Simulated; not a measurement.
**Zn3Ga2N: what a guessed cell relaxes into**

Where does this trial cell of Zn3Ga2N go when cell and atoms are let free?

Computed with an electronic-structure code (DFT PBE, scalar-relativistic, plane waves, PAW, unless a step's input says otherwise).

2 further runs of the same task are left out: 1 that didn't finish, 1 set aside as unsound or not needed.

**1. The starting structure**

It takes space group R-3m (No. 166, trigonal). The conventional cell has a = 5.157 Å, b = 5.157 Å, c = 11.310 Å, α = 90.00°, β = 90.00°, γ = 120.00°. Zn (site symmetry 2/m) is surrounded by 2 N at 2.40 Å and 4 Zn at 2.58 Å and 2 Ga at 2.75 Å. Around Ga (site symmetry 3m) lie 9 Zn at 2.75 to 2.96 Å and 4 Ga at 2.91 to 3.10 Å and 3 N at 3.01 Å. N (site symmetry -3m) is surrounded by 6 Zn at 2.40 Å and 6 Ga at 3.01 Å.

As a file:

```cif
data_structure
_symmetry_space_group_name_H-M 'R-3m:H'
_symmetry_Int_Tables_number 166
_cell_length_a 5.1575
_cell_length_b 5.1575
_cell_length_c 11.3100
_cell_angle_alpha 90.000
_cell_angle_beta 90.000
_cell_angle_gamma 120.000
_cell_volume 260.54
loop_
_atom_site_label
_atom_site_type_symbol
_atom_site_symmetry_multiplicity
_atom_site_Wyckoff_symbol
_atom_site_fract_x
_atom_site_fract_y
_atom_site_fract_z
_atom_site_occupancy
Zn1 Zn 9 d 0.33333 0.16667 0.16667 1
Ga1 Ga 6 c 0.33333 0.66667 0.03782 1
N1 N 3 a 0.00000 0.00000 0.00000 1
```

The cell is invented: species swapped into a database cell of Lu2AlCo3 (R-3m, No. 166), with Ga on the Lu sites, N on the Al sites and Zn on the Co sites. Its size is a rough estimate.

**2. Probe: one point on a coarse mesh**

The input, input.yaml:

```yaml
crystal:
  lattice:
    - [2.57874007, 1.48883627, 3.77001472]
    - [-2.57874007, 1.48883627, 3.77001472]
    - [0.0, -2.97767254, 3.77001472]
  atoms:
    - { symbol: Zn, position: [0.5, 0.0, 0.0] }
    - { symbol: Zn, position: [0.0, 0.5, 0.0] }
    - { symbol: Zn, position: [0.0, 0.0, 0.5] }
    - { symbol: Ga, position: [0.37115148, 0.37115148, 0.37115148] }
    - { symbol: Ga, position: [0.62884852, 0.62884852, 0.62884852] }
    - { symbol: "N", position: [0.0, 0.0, 0.0] }
basis:
  ecutwfc: 420
kpoints:
  mp_grid: { grid: [6, 6, 6] }
hamiltonian:
  xc: pbe
scf:
  occupations: { method: gaussian, width: 0.1 }
  lower_state_search: "off"
output:
  forces: true
  stress: true
  eigenvalues: true
```

Launch:

```bash
$ dft run input.yaml --threads 1 --pin off --max-ram 2560MiB --backend cpu --events-out ev --progress --plain --runs-dir out
```

The log of the run, cut to the lines that bear on the results:

```text
Warning: RAYON_NUM_THREADS=1 ignored (pool sized by the plan → 1); use --threads N
[...]
Pseudopotentials: kind: paw
Pseudopotential: Zn, paw, valence charge 12, recommended cutoff 420 eV (normal), Zn.paw
Pseudopotential: Ga, paw, valence charge 13, recommended cutoff 420 eV (normal), Ga.paw
Pseudopotential: N, paw, valence charge 5, recommended cutoff 420 eV (normal), N.paw
Functional definition: PBE
[...]
Crystal: 6 atoms, lattice volume = 86.846 Å³
Basis set: ecut = 420 eV, 1669 PW (Γ), exchange–correlation on 72×72×72 points (8 copies of the dense FFT grid, shifted against one another)
Bands: 41, of which v1, the nominal top of the filled ones, is band 34 counted from 1 (33 counted from 0)
Symmetry: 12 space group operations
[...]
SCF converged after 8 iterations
Free energy (F): -17904.109362 eV
[...]
E sigma→0 (E₀):  -17904.103854 eV
Entropy (-TS):   -0.011017 eV (-1.836 meV/atom)
Fermi energy:    10.808651 eV
[...]
--- Forces (eV/Å), atoms counted from 1 ---
  atom   1  Zn    -0.00000000     0.00000000     0.00000000
  atom   2  Zn     0.00000000    -0.00000000    -0.00000000
  atom   3  Zn    -0.00000000     0.00000000    -0.00000000
  atom   4  Ga     0.00000000     0.00000000     0.42424275
  atom   5  Ga     0.00000000    -0.00000000    -0.42424275
  atom   6  N      0.00000000     0.00000000    -0.00000000
[...]
--- Stress (GPa, compression-positive) ---
        4.031500      -0.000000      -0.000000
       -0.000000       4.031500       0.000000
       -0.000000       0.000000      -3.404240
  P = ⅓ Tr σ = 1.5529 GPa (15.529 kbar)
--- Band table (eV; the first three rows and the last of 32) ---
[...]
```

It took 4.6 s on 1 thread of Intel Xeon 6975P-C (Granite Rapids), shared host; peak memory 0.45 GiB.

Read-out: pressure 1.6 GPa, largest force 0.42 eV/Å, gap on this mesh none (metal). A guess like this is first relaxed loosely on the coarse mesh.

**3. Spin check on a coarse mesh**

Changes to input.yaml since step 2:

```diff
@@ -11,3 +11,3 @@
     - { symbol: Ga, position: [0.62884852, 0.62884852, 0.62884852] }
-    - { symbol: "N", position: [0.0, 0.0, 0.0] }
+    - { symbol: "N", position: [0.0, 0.0, 0.0], spin: 1.0 }
 basis:
@@ -25 +25,4 @@
   eigenvalues: true
+  populations: true
+magnetization:
+  spin_polarized: true
```

Launch:

```bash
$ dft run input.yaml --threads 1 --pin off --max-ram 2560MiB --backend cpu --events-out ev --progress --plain --runs-dir out
```

The log of the run, cut to the lines that bear on the results:

```text
[...]
SCF converged after 19 iterations
Magnetization: 0.0000 μB (33.5000 up, 33.5000 down)
Absolute magnetization: 0.0000 μB (∫|ρ↑−ρ↓|, with the PAW one-centre terms)
Spin contamination: 0.0000 ħ² per cell (⟨S²⟩ above its minimum at these occupations)
[...]
        0.000000       0.000000      -3.404238
  P = ⅓ Tr σ = 1.5529 GPa (15.529 kbar)
--- Band table (eV; the first three rows and the last of 64) ---
[...]
--- Löwdin populations: 6 sites ---
  site symbol       q [e]    m [muB]
     0     Zn     10.8177     0.0000
     1     Zn     10.8177     0.0000
     2     Zn     10.8177     0.0000
     3     Ga     13.8571     0.0000
     4     Ga     13.8571     0.0000
     5      N      6.1176     0.0000
  spilling = 0.010674 (of n_electrons = 67.000000)
```

It took 18 s on 1 thread of Intel Xeon 6975P-C (Granite Rapids), shared host; peak memory 0.53 GiB.

Site by site:

```tsv
atom	Löwdin electrons
Zn1	10.82
Zn2	10.82
Zn3	10.82
Ga4	13.86
Ga5	13.86
N6	6.12
```

The Löwdin counts miss 0.72 of the 67 electrons, which the atomic orbitals do not span, so they are no charges.

The same cell is solved with trial moments on N. The largest site moment that stays is 0.00 μB and the cell's total 0.00 μB. The workflow keeps spin only above 0.25 μB on a site, so the next run goes without spin.

[end of part 1 of 3]
